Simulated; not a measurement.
# TiC (quintet): B2PLYP, RPA-PBE over vertical spin and charge gaps, def2-SVP

How well do these functionals follow the top wave-function level for TiC (quintet) over vertical spin and charge gaps?

The runs use an electronic-structure code, Gaussian basis; def2-SVP, all electrons in the functionals, frozen cores in the correlation of double hybrids and RPA.

The runs, in order: B2PLYP, RPA-PBE, at charge 0, quintet; charge 0, triplet; charge 0, septet; charge 1, quartet; charge 1, sextet.

27 further runs of the same task are left out: 12 for a known fault of the program, 7 that didn't finish, 8 set aside as unsound or not needed.

## Step 1: The geometry

The geometry is a PBE0/def2-TZVP stationary point (not a proven minimum).

2 atoms, charge 0, spin multiplicity 5.

Atoms are counted from 1 here; the program's logs count them from 0.

Bond lengths: Ti1–C2 1.805 Å.

No dispersion term is added.

The geometry shown and the zero of energy belong to the point charge 0, quintet. The yardstick, UCCSD(T), and other wave-function levels (R restricted, U unrestricted, valence and pair active spaces) come from earlier runs.

## Step 2: B2PLYP, charge 0, quintet

Input file in.yaml:

```yaml
crystal:
  periodic: [false, false, false]
  atoms:
    - {symbol: Ti, position_ang: [0.000000, 0.000000, 0.000000]}
    - {symbol: C, position_ang: [0.000000, 0.000000, 1.805200]}
basis:
  gaussian: {orbitals: def2-SVP}
magnetization: {spin_polarized: true, initial_magnetization: 4}
hamiltonian: {xc: {name: B2PLYP}}
correlation: {electrons: outside_noble_gas}
```

Started as:

```
$ dft run in.yaml --threads 1 --pin off --events-out ev --progress --plain --max-ram 2393MiB
```

What it wrote:

```text
Functional definition: B2PLYP
  name "B2PLYP"
  cite "Grimme, J. Chem. Phys. 124, 034108 (2006) doi:10.1063/1.2148954"
  cite "Becke, Phys. Rev. A 38, 3098 (1988) doi:10.1103/PhysRevA.38.3098"
  cite "Lee, Yang & Parr, Phys. Rev. B 37, 785 (1988) doi:10.1103/PhysRevB.37.785"
  parameter a = 0.53
  parameter c = 0.27
  exchange = (1 - a)*b88_x + a*exact_x
  correlation = (1 - c)*lyp_c + c*(mp2_os + mp2_ss)
498 factors; integrals over basis functions are off by at most 8.9e-4 eV
mean field evaluation 1: about -24128.3960 eV, gradient 2.1e1 eV
mean field evaluation 2: about -24128.4797 eV, gradient 2.1e1 eV
mean field evaluation 4: about -24130.9718 eV, gradient 5.0e0 eV
mean field evaluation 8: about -24131.1359 eV, gradient 1.9e-1 eV
mean field evaluation 16: about -24131.1390 eV, gradient 5.1e-2 eV
mean field evaluation 32: about -24131.1495 eV, gradient 1.6e-2 eV
mean field evaluation 64: about -24131.1488 eV, gradient 5.2e-2 eV
mean field evaluation 96: about -24131.1484 eV, gradient 1.4e-1 eV
mean field evaluation 128: about -24129.5947 eV, gradient 8.7e0 eV
mean field evaluation 160: about -24131.1480 eV, gradient 1.1e-1 eV
mean field -24131.14953442 eV, -886.8033887093 hartree, gradient 1.2e-6 eV, S^2 6.023966; 9 other end points of the search recorded, 0 dependent functions left out
10 core orbitals not correlated: weight in the atoms' cores, before any rotation towards them, 0.997 or more for the frozen orbitals, at most 0.002 for the correlated occupied ones
reference -24131.14965962 eV, -886.8033933102 hartree; 6, 2 occupied and 29, 33 virtual orbitals, 498 factors
second order -6.63700210 eV of doubles, -0.00000000 eV of singles
Total energy: -24132.94165018 eV, -886.8692477489 hartree
```

Wall time 20 s (1 thread of Arm Neoverse V2, shared host).

From the report: ⟨S²⟩ of the determinant 6.024 (pure quintet: 6.00).

## Step 3: B2PLYP, charge 0, triplet

in.yaml: that of step 2 with these lines changed.

```diff
@@ -7,3 +7,3 @@
   gaussian: {orbitals: def2-SVP}
-magnetization: {spin_polarized: true, initial_magnetization: 4}
+magnetization: {spin_polarized: true, initial_magnetization: 2}
 hamiltonian: {xc: {name: B2PLYP}}
```

The command is unchanged.

What it wrote, cut to the lines that bear on the results:

```text
Functional definition: B2PLYP
  name "B2PLYP"
  cite "Grimme, J. Chem. Phys. 124, 034108 (2006) doi:10.1063/1.2148954"
  cite "Becke, Phys. Rev. A 38, 3098 (1988) doi:10.1103/PhysRevA.38.3098"
  cite "Lee, Yang & Parr, Phys. Rev. B 37, 785 (1988) doi:10.1103/PhysRevB.37.785"
[...]
498 factors; integrals over basis functions are off by at most 8.9e-4 eV
[...]
mean field -24131.28616181 eV, -886.8084096734 hartree, gradient 3.8e-6 eV, S^2 3.223805; 27 other end points of the search recorded, 0 dependent functions left out
10 core orbitals not correlated: weight in the atoms' cores, before any rotation towards them, 0.995 or more for the frozen orbitals, at most 0.003 for the correlated occupied ones
reference -24131.28627953 eV, -886.8084139993 hartree; 5, 3 occupied and 30, 32 virtual orbitals, 498 factors
second order -5.40174456 eV of doubles, -0.00000000 eV of singles
Total energy: -24132.74475056 eV, -886.8620118212 hartree
```

Run time: 44 s. Hardware: 1 thread of Arm Neoverse V2, shared host.

From the report: ⟨S²⟩ of the determinant 3.224 (pure triplet: 2.00). The determinant is far from a pure spin state, so its energy mixes those of several spin states (harmless only where they are near-degenerate, as at dissociation).

From charge 0, quintet: +19.0 kJ/mol.

## Step 4: B2PLYP, charge 0, septet

in.yaml: that of step 3 with these lines changed.

```diff
@@ -7,3 +7,3 @@
   gaussian: {orbitals: def2-SVP}
-magnetization: {spin_polarized: true, initial_magnetization: 2}
+magnetization: {spin_polarized: true, initial_magnetization: 6}
 hamiltonian: {xc: {name: B2PLYP}}
```

Same command.

What it wrote, cut to the lines that bear on the results:

```text
Functional definition: B2PLYP
  name "B2PLYP"
  cite "Grimme, J. Chem. Phys. 124, 034108 (2006) doi:10.1063/1.2148954"
  cite "Becke, Phys. Rev. A 38, 3098 (1988) doi:10.1103/PhysRevA.38.3098"
  cite "Lee, Yang & Parr, Phys. Rev. B 37, 785 (1988) doi:10.1103/PhysRevB.37.785"
[...]
498 factors; integrals over basis functions are off by at most 8.9e-4 eV
[...]
mean field -24130.56991076 eV, -886.7820879326 hartree, gradient 2.3e-6 eV, S^2 12.003395; 9 other end points of the search recorded, 0 dependent functions left out
10 core orbitals not correlated: weight in the atoms' cores, before any rotation towards them, 0.995 or more for the frozen orbitals, at most 0.003 for the correlated occupied ones
reference -24130.57003156 eV, -886.7820923721 hartree; 7, 1 occupied and 28, 34 virtual orbitals, 498 factors
second order -3.41740049 eV of doubles, -0.00000000 eV of singles
Total energy: -24131.49272969 eV, -886.8160009030 hartree
```

It took 7.5 s on 1 thread of Arm Neoverse V2, shared host.

From the report: ⟨S²⟩ of the determinant 12.003 (pure septet: 12.00).

From charge 0, quintet: +139.8 kJ/mol.

## Step 5: B2PLYP, charge 1, quartet

in.yaml: that of step 4 with these lines changed.

```diff
@@ -7,3 +7,4 @@
   gaussian: {orbitals: def2-SVP}
-magnetization: {spin_polarized: true, initial_magnetization: 6}
+total_charge: 1
+magnetization: {spin_polarized: true, initial_magnetization: 3}
 hamiltonian: {xc: {name: B2PLYP}}
```

The command is unchanged.

What it wrote, cut to the lines that bear on the results:

```text
Functional definition: B2PLYP
  name "B2PLYP"
  cite "Grimme, J. Chem. Phys. 124, 034108 (2006) doi:10.1063/1.2148954"
  cite "Becke, Phys. Rev. A 38, 3098 (1988) doi:10.1103/PhysRevA.38.3098"
  cite "Lee, Yang & Parr, Phys. Rev. B 37, 785 (1988) doi:10.1103/PhysRevB.37.785"
[...]
498 factors; integrals over basis functions are off by at most 8.9e-4 eV
[...]
mean field -24124.84661237 eV, -886.5717605962 hartree, gradient 2.7e-6 eV, S^2 4.190244; 8 other end points of the search recorded, 0 dependent functions left out
10 core orbitals not correlated: weight in the atoms' cores, before any rotation towards them, 0.996 or more for the frozen orbitals, at most 0.003 for the correlated occupied ones
reference -24124.84673234 eV, -886.5717650050 hartree; 5, 2 occupied and 30, 33 virtual orbitals, 498 factors
second order -5.05364120 eV of doubles, -0.00000000 eV of singles
Total energy: -24126.21121546 eV, -886.6219088349 hartree
```

Run time: 9.5 s. Hardware: 1 thread of Arm Neoverse V2, shared host.

From the report: ⟨S²⟩ of the determinant 4.190 (pure quartet: 3.75).

From charge 0, quintet: +649.4 kJ/mol.

## Step 6: B2PLYP, charge 1, sextet

in.yaml: that of step 5 with these lines changed.

```diff
@@ -8,3 +8,3 @@
 total_charge: 1
-magnetization: {spin_polarized: true, initial_magnetization: 3}
+magnetization: {spin_polarized: true, initial_magnetization: 5}
 hamiltonian: {xc: {name: B2PLYP}}
```

The command is unchanged.

What it wrote, cut to the lines that bear on the results:

```text
Functional definition: B2PLYP
  name "B2PLYP"
  cite "Grimme, J. Chem. Phys. 124, 034108 (2006) doi:10.1063/1.2148954"
  cite "Becke, Phys. Rev. A 38, 3098 (1988) doi:10.1103/PhysRevA.38.3098"
  cite "Lee, Yang & Parr, Phys. Rev. B 37, 785 (1988) doi:10.1103/PhysRevB.37.785"
[...]
498 factors; integrals over basis functions are off by at most 8.9e-4 eV
[...]
mean field -24124.55684518 eV, -886.5611118484 hartree, gradient 2.5e-6 eV, S^2 8.752328; 6 other end points of the search recorded, 0 dependent functions left out
10 core orbitals not correlated: weight in the atoms' cores, before any rotation towards them, 0.996 or more for the frozen orbitals, at most 0.002 for the correlated occupied ones
reference -24124.55696825 eV, -886.5611163710 hartree; 6, 1 occupied and 29, 34 virtual orbitals, 498 factors
second order -3.56315224 eV of doubles, -0.00000000 eV of singles
Total energy: -24125.51901935 eV, -886.5964710970 hartree
```

Wall time 6.5 s (1 thread of Arm Neoverse V2, shared host).

From the report: ⟨S²⟩ of the determinant 8.752 (pure sextet: 8.75).

From charge 0, quintet: +716.2 kJ/mol.

## Step 7: RPA-PBE, charge 0, quintet

Input file in.yaml:

```yaml
crystal:
  periodic: [false, false, false]
  atoms:
    - {symbol: Ti, position_ang: [0.000000, 0.000000, 0.000000]}
    - {symbol: C, position_ang: [0.000000, 0.000000, 1.805200]}
basis:
  gaussian: {orbitals: def2-SVP}
magnetization: {spin_polarized: true, initial_magnetization: 4}
hamiltonian: {xc: {name: PBE}}
correlation: {method: rpa, electrons: outside_noble_gas}
```

The command is unchanged.

What it wrote, cut to the lines that bear on the results:

```text
Functional definition: PBE
  name "PBE"
  cite "Perdew, Burke & Ernzerhof, Phys. Rev. Lett. 77, 3865 (1996) doi:10.1103/PhysRevLett.77.3865"
  parent pbe
[...]
498 factors; integrals over basis functions are off by at most 8.9e-4 eV
[...]
mean field -24133.80113186 eV, -886.9008331180 hartree, gradient 8.6e-6 eV, S^2 6.005187; 11 other end points of the search recorded, 0 dependent functions left out
10 core orbitals not correlated: weight in the atoms' cores, before any rotation towards them, 0.997 or more for the frozen orbitals, at most 0.002 for the correlated occupied ones
reference -24106.37665850 eV, -885.8930023110 hartree; 6, 2 occupied and 29, 33 virtual orbitals, 498 factors
Total energy: -24115.40466017 eV, -886.2247752527 hartree
```

Run time: 15 s. Hardware: 1 thread of Arm Neoverse V2, shared host.

From the report: ⟨S²⟩ of the determinant 6.005 (pure quintet: 6.00).

## Step 8: RPA-PBE, charge 0, triplet

in.yaml: that of step 7 with these lines changed.

```diff
@@ -7,3 +7,3 @@
   gaussian: {orbitals: def2-SVP}
-magnetization: {spin_polarized: true, initial_magnetization: 4}
+magnetization: {spin_polarized: true, initial_magnetization: 2}
 hamiltonian: {xc: {name: PBE}}
```

Launched as before.

What it wrote, cut to the lines that bear on the results:

```text
Functional definition: PBE
  name "PBE"
  cite "Perdew, Burke & Ernzerhof, Phys. Rev. Lett. 77, 3865 (1996) doi:10.1103/PhysRevLett.77.3865"
  parent pbe
[...]
498 factors; integrals over basis functions are off by at most 8.9e-4 eV
[...]
mean field -24134.27247384 eV, -886.9181546162 hartree, gradient 9.5e-7 eV, S^2 2.003890; 7 other end points of the search recorded, 0 dependent functions left out
10 core orbitals not correlated: weight in the atoms' cores, before any rotation towards them, 0.998 or more for the frozen orbitals, at most 0.001 for the correlated occupied ones
reference -24104.75810273 eV, -885.8335214834 hartree; 5, 3 occupied and 30, 32 virtual orbitals, 498 factors
Total energy: -24116.11787934 eV, -886.2509855740 hartree
```

Wall time 19 s (1 thread of Arm Neoverse V2, shared host).

From the report: ⟨S²⟩ of the determinant 2.004 (pure triplet: 2.00).

From charge 0, quintet: -68.8 kJ/mol.

## Step 9: RPA-PBE, charge 0, septet

in.yaml: that of step 8 with these lines changed.

```diff
@@ -7,3 +7,3 @@
   gaussian: {orbitals: def2-SVP}
-magnetization: {spin_polarized: true, initial_magnetization: 2}
+magnetization: {spin_polarized: true, initial_magnetization: 6}
 hamiltonian: {xc: {name: PBE}}
```

Launched as before.

What it wrote, cut to the lines that bear on the results:

```text
Functional definition: PBE
  name "PBE"
  cite "Perdew, Burke & Ernzerhof, Phys. Rev. Lett. 77, 3865 (1996) doi:10.1103/PhysRevLett.77.3865"
  parent pbe
[...]
498 factors; integrals over basis functions are off by at most 8.9e-4 eV
[...]
mean field -24132.14758378 eV, -886.8400663466 hartree, gradient 1.1e-6 eV, S^2 12.001409; 17 other end points of the search recorded, 0 dependent functions left out
10 core orbitals not correlated: weight in the atoms' cores, before any rotation towards them, 0.995 or more for the frozen orbitals, at most 0.003 for the correlated occupied ones
reference -24107.18945080 eV, -885.9228718772 hartree; 7, 1 occupied and 28, 34 virtual orbitals, 498 factors
Total energy: -24113.96460184 eV, -886.1718540854 hartree
```

It took 12 s on 1 thread of Arm Neoverse V2, shared host.

From the report: ⟨S²⟩ of the determinant 12.001 (pure septet: 12.00).

From charge 0, quintet: +138.9 kJ/mol.

## Step 10: RPA-PBE, charge 1, quartet

in.yaml: that of step 9 with these lines changed.

```diff
@@ -7,3 +7,4 @@
   gaussian: {orbitals: def2-SVP}
-magnetization: {spin_polarized: true, initial_magnetization: 6}
+total_charge: 1
+magnetization: {spin_polarized: true, initial_magnetization: 3}
 hamiltonian: {xc: {name: PBE}}
```

Launched as before.

What it wrote, cut to the lines that bear on the results:

```text
Functional definition: PBE
  name "PBE"
  cite "Perdew, Burke & Ernzerhof, Phys. Rev. Lett. 77, 3865 (1996) doi:10.1103/PhysRevLett.77.3865"
  parent pbe
[...]
498 factors; integrals over basis functions are off by at most 8.9e-4 eV
[...]
mean field -24127.21511031 eV, -886.6588012900 hartree, gradient 5.1e-6 eV, S^2 3.753310; 9 other end points of the search recorded, 0 dependent functions left out
10 core orbitals not correlated: weight in the atoms' cores, before any rotation towards them, 0.997 or more for the frozen orbitals, at most 0.002 for the correlated occupied ones
reference -24100.10489240 eV, -885.6625191579 hartree; 5, 2 occupied and 30, 33 virtual orbitals, 498 factors
Total energy: -24108.94766605 eV, -885.9874850956 hartree
```

Run time: 15 s. Hardware: 1 thread of Arm Neoverse V2, shared host.

From the report: ⟨S²⟩ of the determinant 3.753 (pure quartet: 3.75).

From charge 0, quintet: +623.0 kJ/mol.

## Step 11: RPA-PBE, charge 1, sextet

in.yaml: that of step 10 with these lines changed.

```diff
@@ -8,3 +8,3 @@
 total_charge: 1
-magnetization: {spin_polarized: true, initial_magnetization: 3}
+magnetization: {spin_polarized: true, initial_magnetization: 5}
 hamiltonian: {xc: {name: PBE}}
```

Same command.

What it wrote, cut to the lines that bear on the results:

```text
Functional definition: PBE
  name "PBE"
  cite "Perdew, Burke & Ernzerhof, Phys. Rev. Lett. 77, 3865 (1996) doi:10.1103/PhysRevLett.77.3865"
  parent pbe
[...]
498 factors; integrals over basis functions are off by at most 8.9e-4 eV
[...]
mean field -24126.02618085 eV, -886.6151089384 hartree, gradient 8.4e-6 eV, S^2 8.751021; 15 other end points of the search recorded, 0 dependent functions left out
10 core orbitals not correlated: weight in the atoms' cores, before any rotation towards them, 0.997 or more for the frozen orbitals, at most 0.002 for the correlated occupied ones
reference -24101.16072193 eV, -885.7013201773 hartree; 6, 1 occupied and 29, 34 virtual orbitals, 498 factors
Total energy: -24107.99287014 eV, -885.9523969930 hartree
```

Wall time 15 s (1 thread of Arm Neoverse V2, shared host).

From the report: ⟨S²⟩ of the determinant 8.751 (pure sextet: 8.75).

From charge 0, quintet: +715.1 kJ/mol.

## Step 12: Against the wave-function levels

No level is safe as a reference over these points; UCCSD(T) serves as a yardstick only. It comes from earlier runs at the same points. Energies in kJ/mol, counted from charge 0, quintet; blanks weren't run or aren't comparable.

```
   level  quintet to triplet  quintet to septet  ionisation to the quartet cation  ionisation to the sextet cation
UCCSD(T)               -47.6              128.7                             588.5                            686.7
  B2PLYP                19.0              139.8                             649.4                            716.2
 RPA-PBE               -68.8              138.9                             623.0                            715.1
```

Largest miss and mean time a point (UCCSD(T) took 21 s a point; shared hosts):

```
  level  largest miss (kJ/mol)                             where  time a point
 B2PLYP                  +66.6                quintet to triplet          17 s
RPA-PBE                  +34.5  ionisation to the quartet cation          15 s
```

## Step 13: Summary of results

```
                                  quantity                                            value
              quintet to triplet, UCCSD(T)                                     -47.6 kJ/mol
               quintet to septet, UCCSD(T)                                     128.7 kJ/mol
ionisation to the quartet cation, UCCSD(T)                                     588.5 kJ/mol
 ionisation to the sextet cation, UCCSD(T)                                     686.7 kJ/mol
                      largest miss, B2PLYP                +66.6 kJ/mol (quintet to triplet)
                     largest miss, RPA-PBE  +34.5 kJ/mol (ionisation to the quartet cation)
```

What this shows: Of the functionals, RPA-PBE keep the smallest largest miss at the points compared (at most 34.5 kJ/mol) and B2PLYP strays most (66.6 kJ/mol, at quintet to triplet). B2PLYP clearly breaks the spin symmetry at some points (⟨S²⟩ up to 1.22 above the pure value), so energy there is bought with a mixed spin. Functionals and the yardstick converge differently with the basis, so part of each miss in def2-SVP is the basis. The yardstick itself may be off where one determinant is a poor start.
